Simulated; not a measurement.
**B3C2Br: from a guess to a relaxed structure**

Where does this trial cell of B3C2Br go when cell and atoms are let free?

Computed with an electronic-structure code (DFT PBE, scalar-relativistic, plane waves, PAW, unless a step's input says otherwise).

## (1) The structure to begin with

Symmetry: P-6m2, No. 187, hexagonal system. Conventional cell: a = 3.614 Å, b = 3.614 Å, c = 7.238 Å, α = 90.00°, β = 90.00°, γ = 120.00°. B (site symmetry -6m2) is surrounded by 3 B at 2.09 Å. B (site symmetry -6m2) is surrounded by 3 Br at 2.09 Å. C (site symmetry 3m) is surrounded by 3 Br at 2.70 Å and 9 B at 2.70 to 2.82 Å. Around Br (site symmetry -6m2) lie 3 B at 2.09 Å.

As a file:

```cif
data_structure
_symmetry_space_group_name_H-M 'P-6m2'
_symmetry_Int_Tables_number 187
_cell_length_a 3.6136
_cell_length_b 3.6136
_cell_length_c 7.2376
_cell_angle_alpha 90.000
_cell_angle_beta 90.000
_cell_angle_gamma 120.000
_cell_volume 81.85
loop_
_atom_site_label
_atom_site_type_symbol
_atom_site_symmetry_multiplicity
_atom_site_Wyckoff_symbol
_atom_site_fract_x
_atom_site_fract_y
_atom_site_fract_z
_atom_site_occupancy
B1 B 1 b 0.00000 0.00000 0.50000 1
B2 B 1 c 0.33333 0.66667 0.00000 1
B3 B 1 d 0.33333 0.66667 0.50000 1
C1 C 2 i 0.66667 0.33333 0.23765 1
Br1 Br 1 a 0.00000 0.00000 0.00000 1
```

A structure generator made this guess: species swapped into a database cell of Ce2CoSi3 (P-6m2, No. 187), with C on the Ce sites, Br on the Co sites and B on the Si sites. Lengths come from tabulated atomic sizes and are only a guess.

## (2) Probe: one point on a coarse mesh

input.yaml

```yaml
crystal:
  lattice:
    - [3.61362789, 0.0, 0.0]
    - [-1.80681394, 3.12949355, 0.0]
    - [0.0, 0.0, 7.23756536]
  atoms:
    - { symbol: B, position: [0.0, 0.0, 0.5] }
    - { symbol: B, position: [0.33333333, 0.66666667, 0.0] }
    - { symbol: B, position: [0.33333333, 0.66666667, 0.5] }
    - { symbol: C, position: [0.66666667, 0.33333333, 0.23765101] }
    - { symbol: C, position: [0.66666667, 0.33333333, 0.76234899] }
    - { symbol: Br, position: [0.0, 0.0, 0.0] }
basis:
  ecutwfc: 420
kpoints:
  mp_grid: { grid: [6, 6, 4] }
hamiltonian:
  xc: pbe
scf:
  occupations: { method: gaussian, width: 0.1 }
  lower_state_search: "off"
output:
  forces: true
  stress: true
  eigenvalues: true
```

Command:

```
dft run input.yaml --threads 1 --pin off --max-ram 2560MiB --backend cpu --events-out ev --progress --plain --runs-dir out
```

Standard output (excerpt; [...] marks lines left out):

```text
[...]
SCF converged after 6 iterations
Free energy (F): -3732.931495 eV
[...]
E sigma→0 (E₀):  -3732.923678 eV
Entropy (-TS):   -0.015634 eV (-2.606 meV/atom)
Fermi energy:    5.431892 eV
[...]
--- Forces (eV/Å), atoms counted from 1 ---
  atom   1  B      0.00000000     0.00000000    -0.00000000
  atom   2  B     -0.00000000     0.00000000    -0.00000000
  atom   3  B      0.00000000    -0.00000000     0.00000000
  atom   4  C     -0.00000000     0.00000000     0.56820938
  atom   5  C     -0.00000000     0.00000000    -0.56820938
  atom   6  Br     0.00000000    -0.00000000     0.00000000
[...]
--- Stress (GPa, compression-positive) ---
      -16.271414       0.000000       0.000000
        0.000000     -16.271414       0.000000
        0.000000       0.000000     -15.921276
  P = ⅓ Tr σ = -16.1547 GPa (-161.547 kbar)
--- Band table (eV; the first three rows and the last of 21) ---
  k-point 0: bands = ["-13.6464", "-5.0722", "-4.9367", "-1.2794", "-0.5367", "-0.5367", "1.0081", "3.1030", "4.4432", "4.4432", "4.7276", "5.7323", "5.7323", "5.8823", "5.8823", "6.5902", "8.2686", "8.4231"]
[...]
```

It took 2.4 s on 1 thread of Arm Neoverse V2, shared host; peak memory 0.29 GiB.

From the probe: pressure -16.2 GPa, largest force 0.57 eV/Å, gap on this mesh none (metal). A cheap, loose relaxation comes first.

## (3) Spin check on a coarse mesh

input.yaml, as its differences from that of step 2:

```diff
@@ -9,4 +9,4 @@
     - { symbol: B, position: [0.33333333, 0.66666667, 0.5] }
-    - { symbol: C, position: [0.66666667, 0.33333333, 0.23765101] }
-    - { symbol: C, position: [0.66666667, 0.33333333, 0.76234899] }
+    - { symbol: C, position: [0.66666667, 0.33333333, 0.23765101], spin: 1.0 }
+    - { symbol: C, position: [0.66666667, 0.33333333, 0.76234899], spin: 1.0 }
     - { symbol: Br, position: [0.0, 0.0, 0.0] }
@@ -25 +25,4 @@
   eigenvalues: true
+  populations: true
+magnetization:
+  spin_polarized: true
```

Command:

```
dft run input.yaml --threads 1 --pin off --max-ram 2560MiB --backend cpu --events-out ev --progress --plain --runs-dir out
```

Standard output (excerpt; [...] marks lines left out):

```text
[...]
SCF converged after 18 iterations
Magnetization: 0.6648 μB (12.3324 up, 11.6676 down)
Absolute magnetization: 0.9382 μB (∫|ρ↑−ρ↓|, with the PAW one-centre terms)
Spin contamination: 0.0359 ħ² per cell (⟨S²⟩ above its minimum at these occupations)
[...]
--- Löwdin populations: 6 sites ---
  site symbol       q [e]    m [muB]
     0      B      3.0335    -0.0580
     1      B      3.3717    -0.0638
     2      B      2.9949    -0.0351
     3      C      4.2177     0.4160
     4      C      4.2177     0.4160
     5     Br      5.9482    -0.0151
  spilling = 0.009009 (of n_electrons = 24.000000)
```

It took 11 s on 1 thread of Arm Neoverse V2, shared host; peak memory 0.32 GiB.

By site:

```tsv
atom	moment in the atom's sphere (μB)	Löwdin electrons
B1	-0.03	3.03
B2	-0.03	3.37
B3	-0.02	2.99
C4	0.34	4.22
C5	0.34	4.22
Br6	-0.01	5.95
```

The Löwdin counts miss 0.22 of the 24 electrons, which the atomic orbitals do not span, so they are no charges.

The same cell is solved with trial moments on C. The largest site moment that stays is 0.34 μB and the cell's total 0.66 μB. 

[end of part 1 of 3]
